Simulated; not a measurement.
# AlGa₂H (triplet): one geometry, many settings at a displaced geometry (v1)

What do other methods and options give for AlGa₂H (triplet) at this geometry, and how long do they take?

Method: the settings change from run to run; program: unnamed code, Gaussian basis.

31 further runs of the same task are left out: 2 for a known fault of the program, 17 that didn't finish, 12 set aside as unsound or not needed.

### Step 1. What is computed

The geometry is a PBE0/def2-TZVP stationary point (not a proven minimum) with its atoms shifted at random (size 0.040 Å). No spin-orbit coupling is included. The filled d shell of Ga may be among the frozen orbitals whatever the setting's name suggests; the logs give the count.

4 atoms, charge 0, spin multiplicity 3.

Atoms are counted from 1 here; the program's logs count them from 0.

Bond lengths: Ga1–Al2 2.574 Å, Al2–Ga3 2.629 Å, Al2–H4 1.807 Å. Angles: Ga1–Al2–Ga3 72.4°, Ga1–Al2–H4 52.4°, Ga3–Al2–H4 50.9°.

### Step 2. HF/6-31G

File in.yaml:

```yaml
crystal:
  periodic: [false, false, false]
  atoms:
    - {symbol: Ga, position_ang: [-0.023560, 0.321095, 1.533317]}
    - {symbol: Al, position_ang: [-0.042639, -1.756433, 0.013178]}
    - {symbol: Ga, position_ang: [0.023571, 0.364262, -1.538422]}
    - {symbol: H, position_ang: [1.140658, -0.390750, 0.000367]}
basis:
  gaussian: {orbitals: 6-31G}
magnetization: {spin_polarized: true, initial_magnetization: 2}
hamiltonian: {xc: hf}
scf: {lower_state_search: off}
output: {forces: true, orbitals: {seedname: orbitals}}
```

Launch:

```sh
dft run in.yaml --threads 1 --pin off --events-out ev --progress --plain --max-ram 2393MiB
```

What it wrote:

```text
Functional definition: HF
  name "HF"
  cite "Fock, Z. Phys. 61, 126 (1930) doi:10.1007/BF01340294"
  parent pbe
  exchange = exact_x
  correlation = 0
these checks for a lower state are left out or cut short: stability, starts, cluster_reference, orbital_swaps, neighbouring_geometries, increment
670 factors; integrals over basis functions are off by at most 1.9e-4 eV
mean field evaluation 1: about -111246.6007 eV, gradient 5.0e0 eV
mean field evaluation 2: about -111246.6523 eV, gradient 5.0e0 eV
mean field evaluation 4: about -111247.1596 eV, gradient 1.3e0 eV
mean field evaluation 8: about -111247.2304 eV, gradient 2.6e-1 eV
mean field evaluation 16: about -111247.2484 eV, gradient 2.9e-6 eV
mean field -111247.24838580 eV, -4088.2609720849 hartree, gradient 2.2e-6 eV, S^2 2.069784; 0 other end points of the search recorded, 0 dependent functions left out
the calculation of the forces begins
reference -111247.24838580 eV, -4088.2609720849 hartree; 39, 37 occupied and 34, 36 virtual orbitals, 670 factors
Total energy: -111247.24838580 eV, -4088.2609720849 hartree
Atom 0 at    -0.023560     0.321095     1.533317 Å, force    -0.091898     0.444284     0.589442 eV/Å
Atom 1 at    -0.042639    -1.756433     0.013178 Å, force    -0.386273    -1.050806    -0.115227 eV/Å
Atom 2 at     0.023571     0.364262    -1.538422 Å, force    -0.080856     0.291034    -0.473094 eV/Å
Atom 3 at     1.140658    -0.390750     0.000367 Å, force     0.559027     0.315488    -0.001121 eV/Å
Dipole moment:    -0.037697     0.151769    -0.009058 e Å
Checks for a lower state left out: stability, starts, cluster_reference, orbital_swaps, neighbouring_geometries, increment
```

Wall time 2.2 s (1 thread of Arm Neoverse V2, shared host).

From the report: ⟨S²⟩ of the determinant 2.070 (pure triplet: 2.00).

### Step 3. CISD/def2-SVPD

in.yaml: that of step 2 with these lines changed.

```diff
@@ -8,6 +8,5 @@
 basis:
-  gaussian: {orbitals: 6-31G}
-magnetization: {spin_polarized: true, initial_magnetization: 2}
-hamiltonian: {xc: hf}
+  gaussian: {orbitals: def2-SVPD}
+magnetization: {spin_polarized: false, initial_magnetization: 2}
+correlation: {active_space: {ras: {orbitals: [4, 2, 69], electrons: 10, max_holes: 2, max_particles: 2}, fixed_orbitals: true}}
 scf: {lower_state_search: off}
-output: {forces: true, orbitals: {seedname: orbitals}}
```

Launched as before.

What it wrote:

```text
Functional definition: HF
  name "HF"
  cite "Fock, Z. Phys. 61, 126 (1930) doi:10.1007/BF01340294"
  parent pbe
  exchange = exact_x
  correlation = 0
these checks for a lower state are left out or cut short: stability, starts, cluster_reference, orbital_swaps, neighbouring_geometries, increment
1013 factors; integrals over basis functions are off by at most 1.0e-3 eV
mean field evaluation 1: about -111249.5778 eV, gradient 7.0e0 eV
mean field evaluation 2: about -111249.5798 eV, gradient 7.0e0 eV
mean field evaluation 4: about -111250.0164 eV, gradient 1.5e0 eV
mean field evaluation 8: about -111250.0508 eV, gradient 3.1e-2 eV
mean field -111250.05081873 eV, -4088.3639595956 hartree, gradient 1.6e-6 eV, S^2 2.000000; 0 other end points of the search recorded, 0 dependent functions left out
reference -111250.05081873 eV, -4088.3639595956 hartree; 39, 37 occupied and 69, 71 virtual orbitals, 1013 factors
state -111255.08457440 eV, -4088.5489467042 hartree
Total energy: -111255.08457440 eV, -4088.5489467042 hartree
Checks for a lower state left out: stability, starts, cluster_reference, orbital_swaps, neighbouring_geometries, increment
```

Wall time 18 s (1 thread of Arm Neoverse V2, shared host); peak memory 0.44 GiB.

From the report: 677,133 determinants.

### Step 4. HF/STO-3G

File in.yaml:

```yaml
crystal:
  periodic: [false, false, false]
  atoms:
    - {symbol: Ga, position_ang: [-0.023560, 0.321095, 1.533317]}
    - {symbol: Al, position_ang: [-0.042639, -1.756433, 0.013178]}
    - {symbol: Ga, position_ang: [0.023571, 0.364262, -1.538422]}
    - {symbol: H, position_ang: [1.140658, -0.390750, 0.000367]}
basis:
  gaussian: {orbitals: STO-3G}
magnetization: {spin_polarized: false, initial_magnetization: 2}
hamiltonian: {xc: hf}
output: {forces: true, orbitals: {seedname: orbitals}}
```

Launched as before.

What it wrote, cut to the lines that bear on the results:

```text
Functional definition: HF
  name "HF"
  cite "Fock, Z. Phys. 61, 126 (1930) doi:10.1007/BF01340294"
  parent pbe
[...]
456 factors; integrals over basis functions are off by at most 6.8e-5 eV
[...]
mean field -109973.67545661 eV, -4041.4580301958 hartree, gradient 3.2e-9 eV, S^2 2.000000; 3 other end points of the search recorded, 0 dependent functions left out
[...]
reference -109973.67545661 eV, -4041.4580301958 hartree; 39, 37 occupied and 7, 9 virtual orbitals, 456 factors
Total energy: -109973.67545661 eV, -4041.4580301958 hartree
Atom 0 at    -0.023560     0.321095     1.533317 Å, force     0.110284    -1.914258    -2.895994 eV/Å
Atom 1 at    -0.042639    -1.756433     0.013178 Å, force    -0.508386     3.471339    -0.302535 eV/Å
Atom 2 at     0.023571     0.364262    -1.538422 Å, force     0.120202    -2.454941     3.358739 eV/Å
Atom 3 at     1.140658    -0.390750     0.000367 Å, force     0.277900     0.897859    -0.160209 eV/Å
Dipole moment:    -0.094618    -1.268258     0.006894 e Å
```

It took 17 s on 1 thread of Arm Neoverse V2, shared host.

### Step 5. CCSDT on UHF/6-31G

in.yaml: that of step 4 with these lines changed.

```diff
@@ -8,5 +8,5 @@
 basis:
-  gaussian: {orbitals: STO-3G}
-magnetization: {spin_polarized: false, initial_magnetization: 2}
-hamiltonian: {xc: hf}
-output: {forces: true, orbitals: {seedname: orbitals}}
+  gaussian: {orbitals: 6-31G}
+magnetization: {spin_polarized: true, initial_magnetization: 2}
+hamiltonian: {pseudopotentials: {relativity: scalar}}
+correlation: {method: ccsdt, electrons: outside_noble_gas}
```

Same command.

What it wrote, cut to the lines that bear on the results:

```text
Functional definition: HF
  name "HF"
  cite "Fock, Z. Phys. 61, 126 (1930) doi:10.1007/BF01340294"
  parent pbe
[...]
1218 factors; integrals over basis functions are off by at most 1.9e-7 eV
[...]
mean field -112086.94850493 eV, -4119.1193822937 hartree, gradient 7.9e-6 eV, S^2 2.065829; 13 other end points of the search recorded, 0 dependent functions left out
determinant -112086.94850493 eV, -4119.1193822937 hartree, with singles and doubles -112090.54315457 eV, -4119.2514832313 hartree
determinant -112086.25664484 eV, -4119.0939569045 hartree, with singles and doubles -112089.93733229 eV, -4119.2292196733 hartree
determinant -112085.74834854 eV, -4119.0752773601 hartree, with singles and doubles -112089.37555282 eV, -4119.2085746585 hartree
determinant -112085.26883251 eV, -4119.0576554707 hartree, with singles and doubles -112088.25832910 eV, -4119.1675174443 hartree
determinant -112085.02512060 eV, -4119.0486992232 hartree, with singles and doubles -112088.78888848 eV, -4119.1870151417 hartree
determinant -112084.59772513 eV, -4119.0329927294 hartree, with singles and doubles -112088.22431796 eV, -4119.1662675578 hartree
determinant -112084.15580996 eV, -4119.0167526466 hartree, with singles and doubles -112087.49583752 eV, -4119.1394963952 hartree
33 core orbitals not correlated: weight in the atoms' cores, before any rotation towards them, 0.998 or more for the frozen orbitals, at most 0.002 for the correlated occupied ones
reference -112086.94850493 eV, -4119.1193822937 hartree; 6, 4 occupied and 34, 36 virtual orbitals, 1218 factors
second order -2.68787943 eV of doubles, -0.00000000 eV of singles
cycle   1  -3.23098195 eV  change   -5.4e-1 eV  update   1.1e-1
[...]
cycle  23  -3.79271316 eV  change   -2.8e-7 eV  update   8.9e-7
Total energy: -112090.74121809 eV, -4119.2587619316 hartree
Relativity: scalar
```

Wall time 54 s (1 thread of Arm Neoverse V2, shared host); peak memory 0.34 GiB.

From the report: ⟨S²⟩ of the determinant 2.066 (pure triplet: 2.00); correlation -3.7927 eV; T1 0.051; largest double amplitude 0.07.

### Step 6. CCSD(T) on UHF/cc-pVDZ

in.yaml: that of step 5 with these lines changed.

```diff
@@ -8,5 +8,6 @@
 basis:
-  gaussian: {orbitals: 6-31G}
+  gaussian: {orbitals: cc-pVDZ}
 magnetization: {spin_polarized: true, initial_magnetization: 2}
-hamiltonian: {pseudopotentials: {relativity: scalar}}
-correlation: {method: ccsdt, electrons: outside_noble_gas}
+correlation: {method: ccsd_t, electrons: outside_noble_gas}
+scf: {lower_state_search: full}
+output: {forces: true}
```

Same command.

What it wrote, cut to the lines that bear on the results:

```text
Functional definition: HF
  name "HF"
  cite "Fock, Z. Phys. 61, 126 (1930) doi:10.1007/BF01340294"
  parent pbe
[...]
872 factors; integrals over basis functions are off by at most 9.2e-4 eV
[...]
mean field -111264.26288095 eV, -4088.8862432487 hartree, gradient 7.3e-6 eV, S^2 2.087664; 19 other end points of the search recorded, 0 dependent functions left out
determinant -111264.26288095 eV, -4088.8862432487 hartree, with singles and doubles -111269.50461796 eV, -4089.0788735308 hartree
determinant -111263.57701517 eV, -4088.8610381462 hartree, with singles and doubles -111268.89782361 eV, -4089.0565742499 hartree
determinant -111263.09008783 eV, -4088.8431438965 hartree, with singles and doubles -111268.32820557 eV, -4089.0356411729 hartree
determinant -111262.67460259 eV, -4088.8278750958 hartree, with singles and doubles -111267.20371136 eV, -4088.9943167730 hartree
[...]
33 core orbitals not correlated: weight in the atoms' cores, before any rotation towards them, 0.999 or more for the frozen orbitals, at most 0.001 for the correlated occupied ones
reference -111264.26288095 eV, -4088.8862432487 hartree; 6, 4 occupied and 38, 40 virtual orbitals, 872 factors
second order -4.18519316 eV of doubles, -0.00000000 eV of singles
cycle   1  -5.24162462 eV  change    1.1e-4 eV  update   3.0e-3
[...]
cycle  19  -5.24305783 eV  change   -1.9e-7 eV  update   1.3e-7
perturbative correction -0.28850173 eV, -0.0106022431 hartree
[...]
Total energy: -111269.79444051 eV, -4089.0895243130 hartree
Atom 0 at    -0.023560     0.321095     1.533317 Å, force    -0.052266     0.237952     0.271420 eV/Å
Atom 1 at    -0.042639    -1.756433     0.013178 Å, force    -0.178602    -0.408351    -0.150056 eV/Å
Atom 2 at     0.023571     0.364262    -1.538422 Å, force    -0.059630     0.039823    -0.132289 eV/Å
Atom 3 at     1.140658    -0.390750     0.000367 Å, force     0.290499     0.130576     0.010925 eV/Å
Dipole moment:    -0.001918     0.056764    -0.016052 e Å
```

Wall time 47 s (1 thread of Arm Neoverse V2, shared host); peak memory 0.27 GiB.

From the report: ⟨S²⟩ of the determinant 2.088 (pure triplet: 2.00); correlation -5.5316 eV; T1 0.039; largest double amplitude 0.05.

### Step 7. HF/cc-pVDZ

in.yaml: that of step 6 with these lines changed.

```diff
@@ -9,5 +9,4 @@
   gaussian: {orbitals: cc-pVDZ}
-magnetization: {spin_polarized: true, initial_magnetization: 2}
-correlation: {method: ccsd_t, electrons: outside_noble_gas}
-scf: {lower_state_search: full}
-output: {forces: true}
+magnetization: {spin_polarized: false, initial_magnetization: 2}
+hamiltonian: {xc: hf}
+output: {forces: true, orbitals: {seedname: orbitals}}
```

The command is unchanged.

What it wrote, cut to the lines that bear on the results:

```text
Functional definition: HF
  name "HF"
  cite "Fock, Z. Phys. 61, 126 (1930) doi:10.1007/BF01340294"
  parent pbe
[...]
872 factors; integrals over basis functions are off by at most 9.2e-4 eV
[...]
mean field -111264.01302283 eV, -4088.8770611323 hartree, gradient 2.0e-5 eV, S^2 2.000000; 3 other end points of the search recorded, 0 dependent functions left out
[...]
reference -111264.01302283 eV, -4088.8770611323 hartree; 39, 37 occupied and 38, 40 virtual orbitals, 872 factors
Total energy: -111264.01302283 eV, -4088.8770611323 hartree
Atom 0 at    -0.023560     0.321095     1.533317 Å, force    -0.079972     0.284859     0.438274 eV/Å
Atom 1 at    -0.042639    -1.756433     0.013178 Å, force    -0.223111    -0.581491    -0.105116 eV/Å
Atom 2 at     0.023571     0.364262    -1.538422 Å, force    -0.070189     0.144717    -0.329801 eV/Å
Atom 3 at     1.140658    -0.390750     0.000367 Å, force     0.373272     0.151915    -0.003357 eV/Å
Dipole moment:    -0.009901     0.079285    -0.009519 e Å
```

Wall time 7 s (1 thread of Arm Neoverse V2, shared host).

### Step 8. CCSD on UHF/cc-pVDZ

in.yaml: that of step 7 with these lines changed.

```diff
@@ -9,4 +9,6 @@
   gaussian: {orbitals: cc-pVDZ}
-magnetization: {spin_polarized: false, initial_magnetization: 2}
-hamiltonian: {xc: hf}
-output: {forces: true, orbitals: {seedname: orbitals}}
+magnetization: {spin_polarized: true, initial_magnetization: 2}
+correlation: {method: ccsd, electrons: outside_noble_gas}
+accuracy: high
+scf: {lower_state_search: light}
+output: {forces: true}
```

Same command.

What it wrote, cut to the lines that bear on the results:

```text
Functional definition: HF
  name "HF"
  cite "Fock, Z. Phys. 61, 126 (1930) doi:10.1007/BF01340294"
  parent pbe
[...]
1688 factors; integrals over basis functions are off by at most 4.7e-9 eV
[...]
mean field -111264.26298514 eV, -4088.8862470778 hartree, gradient 2.5e-8 eV, S^2 2.087667; 16 other end points of the search recorded, 0 dependent functions left out
determinant -111264.26298514 eV, -4088.8862470778 hartree, with singles and doubles -111269.50472559 eV, -4089.0788774862 hartree
determinant -111263.57711647 eV, -4088.8610418692 hartree, with singles and doubles -111268.89792949 eV, -4089.0565781409 hartree
determinant -111263.09018941 eV, -4088.8431476297 hartree, with singles and doubles -111268.32830897 eV, -4089.0356449730 hartree
determinant -111262.67471614 eV, -4088.8278792684 hartree, with singles and doubles -111267.20379405 eV, -4088.9943198119 hartree
[...]
33 core orbitals not correlated: weight in the atoms' cores, before any rotation towards them, 0.999 or more for the frozen orbitals, at most 0.001 for the correlated occupied ones
reference -111264.26298514 eV, -4088.8862470778 hartree; 6, 4 occupied and 38, 40 virtual orbitals, 1688 factors
second order -4.18521017 eV of doubles, -0.00000000 eV of singles
cycle   1  -5.24162801 eV  change    1.1e-4 eV  update   3.0e-3
[...]
cycle  30  -5.24306126 eV  change   2.4e-10 eV  update   1.1e-9
[...]
Total energy: -111269.50604640 eV, -4089.0789260251 hartree
Atom 0 at    -0.023560     0.321095     1.533317 Å, force    -0.048354     0.246276     0.304924 eV/Å
Atom 1 at    -0.042639    -1.756433     0.013178 Å, force    -0.179942    -0.442490    -0.142177 eV/Å
Atom 2 at     0.023571     0.364262    -1.538422 Å, force    -0.051626     0.057769    -0.169881 eV/Å
Atom 3 at     1.140658    -0.390750     0.000367 Å, force     0.279921     0.138445     0.007135 eV/Å
Dipole moment:    -0.004106     0.072871    -0.016776 e Å
```

Wall time 78 s (1 thread of Arm Neoverse V2, shared host); peak memory 0.4 GiB.

From the report: ⟨S²⟩ of the determinant 2.088 (pure triplet: 2.00); correlation -5.2431 eV; T1 0.039; largest double amplitude 0.05.

### Step 9. MRCISD+Q(4,4)/STO-3G

File in.yaml:

```yaml
crystal:
  periodic: [false, false, false]
  atoms:
    - {symbol: Ga, position_ang: [-0.023560, 0.321095, 1.533317]}
    - {symbol: Al, position_ang: [-0.042639, -1.756433, 0.013178]}
    - {symbol: Ga, position_ang: [0.023571, 0.364262, -1.538422]}
    - {symbol: H, position_ang: [1.140658, -0.390750, 0.000367]}
basis:
  gaussian: {orbitals: STO-3G, fitting: {mean_field: def2-universal-jkfit}}
magnetization: {spin_polarized: false, initial_magnetization: 2}
hamiltonian: {pseudopotentials: {relativity: scalar}}
correlation: {method: fic_mrcisd_q, electrons: valence, active_space: {window: {electrons: 4, orbitals: 4}}}
```

Launched as before.

What it wrote, cut to the lines that bear on the results:

```text
Functional definition: HF
  name "HF"
  cite "Fock, Z. Phys. 61, 126 (1930) doi:10.1007/BF01340294"
  parent pbe
[...]
678 factors; integrals over basis functions are off by at most 1.6e-2 eV
[...]
mean field -110783.24496054 eV, -4071.2091607194 hartree, gradient 3.0e-6 eV, S^2 2.000000; 19 other end points of the search recorded, 0 dependent functions left out
reference -110783.24496054 eV, -4071.2091607194 hartree; 39, 37 occupied and 7, 9 virtual orbitals, 678 factors
state -110784.02143572 eV, -4071.2376956561 hartree
contracted CI cycle   1: correlation 0.00000000 eV, 0.0000000000 hartree, residual 9.03e0 eV
contracted CI cycle   2: correlation -2.99743983 eV, -0.1101538821 hartree, residual 2.16e0 eV
contracted CI cycle   3: correlation -3.21928254 eV, -0.1183064512 hartree, residual 7.87e-1 eV
[...]
contracted CI cycle   9: correlation -3.27159458 eV, -0.1202288833 hartree, residual 4.80e-2 eV
contracted CI cycle  10: correlation -3.27168137 eV, -0.1202320729 hartree, residual 2.61e-2 eV
contracted CI cycle  11: correlation -3.27171514 eV, -0.1202333139 hartree, residual 1.52e-2 eV
contracted CI cycle  12: correlation -3.27172626 eV, -0.1202337226 hartree, residual 1.05e-2 eV
contracted CI cycle  13: correlation -3.27173068 eV, -0.1202338847 hartree, residual 7.46e-3 eV
contracted CI cycle  14: correlation -3.27173272 eV, -0.1202339599 hartree, residual 5.06e-3 eV
contracted CI cycle  15: correlation -3.27173382 eV, -0.1202340002 hartree, residual 3.45e-3 eV
contracted CI cycle  16: correlation -3.27173438 eV, -0.1202340210 hartree, residual 2.44e-3 eV
contracted CI cycle  17: correlation -3.27173461 eV, -0.1202340291 hartree, residual 1.70e-3 eV
state -110784.02143572 eV, -4071.2376956561 hartree; corrected -110787.86823261 eV, -4071.3790628340 hartree
Total energy: -110787.86823261 eV, -4071.3790628340 hartree
Relativity: scalar
```

Run time: 53 s. Hardware: 1 thread of Arm Neoverse V2, shared host.

From the report: 36 determinants; active occupations 1.77, 1.00, 1.00, 0.23.

### Step 10. CISD/def2-SVPD

File in.yaml:

```yaml
crystal:
  periodic: [false, false, false]
  atoms:
    - {symbol: Ga, position_ang: [-0.023560, 0.321095, 1.533317]}
    - {symbol: Al, position_ang: [-0.042639, -1.756433, 0.013178]}
    - {symbol: Ga, position_ang: [0.023571, 0.364262, -1.538422]}
    - {symbol: H, position_ang: [1.140658, -0.390750, 0.000367]}
basis:
  gaussian: {orbitals: def2-SVPD}
magnetization: {spin_polarized: false, initial_magnetization: 2}
correlation: {active_space: {ras: {orbitals: [4, 2, 69], electrons: 10, max_holes: 2, max_particles: 2}, fixed_orbitals: true}}
```

The command is unchanged.

What it wrote:

```text
Functional definition: HF
  name "HF"
  cite "Fock, Z. Phys. 61, 126 (1930) doi:10.1007/BF01340294"
  parent pbe
  exchange = exact_x
  correlation = 0
1013 factors; integrals over basis functions are off by at most 1.0e-3 eV
mean field evaluation 1: about -111249.5778 eV, gradient 7.0e0 eV
mean field evaluation 2: about -111249.5798 eV, gradient 7.0e0 eV
mean field evaluation 4: about -111250.0164 eV, gradient 1.5e0 eV
mean field evaluation 8: about -111250.0508 eV, gradient 3.1e-2 eV
mean field evaluation 16: about -111250.0291 eV, gradient 5.4e-1 eV
mean field evaluation 32: about -111248.7429 eV, gradient 5.2e0 eV
mean field -111250.05081873 eV, -4088.3639595956 hartree, gradient 1.6e-6 eV, S^2 2.000000; 8 other end points of the search recorded, 0 dependent functions left out
reference -111250.05081873 eV, -4088.3639595956 hartree; 39, 37 occupied and 69, 71 virtual orbitals, 1013 factors
state -111255.08457440 eV, -4088.5489467042 hartree
Total energy: -111255.08457440 eV, -4088.5489467042 hartree
```

Wall time 25 s (1 thread of Arm Neoverse V2, shared host); peak memory 0.44 GiB.

From the report: 677,133 determinants.

### Step 11. The runs in one table

Where basis and cores are those of an earlier UCCSDT(Q)/cc-pVDZ run (-111269.8767 eV), and the state is the same kind, the miss against it is given.

```csv
level,correlated,functions,energy (eV),from UCCSDT(Q) (meV),time
HF/6-31G,,73,-111247.2484,,2.2 s
CISD/def2-SVPD,outside noble gas,108,-111255.0846,,18 s
HF/STO-3G,,46,-109973.6755,,17 s
CCSDT on UHF/6-31G (relativity set),outside noble gas,73,-112090.7412,,54 s
CCSD(T) on UHF/cc-pVDZ,outside noble gas,77,-111269.7944,82.3,47 s
HF/cc-pVDZ,,77,-111264.0130,5863.7,7 s
CCSD on UHF/cc-pVDZ,outside noble gas,77,-111269.5060,370.6,78 s
"MRCISD+Q(4,4)/STO-3G (relativity set)",valence,46,-110787.8682,,53 s
CISD/def2-SVPD,outside noble gas,108,-111255.0846,,25 s
```

### Step 12. What came out

| quantity | value |
| --- | --- |
| runs | 9 |
| quickest | HF/6-31G, 2.2 s |
| slowest | CCSD on UHF/cc-pVDZ, 78 s |

What this shows: Total energies in different bases, with other cores or another treatment of relativity can't be set against each other. CCSD on UHF/cc-pVDZ took 35 times as long as HF/6-31G; the jobs differ in more than the method. Among the correlated runs with a miss given, it spans +82 to +371 meV. Hartree-Fock, CASSCF and CASCI lack dynamic correlation by design.
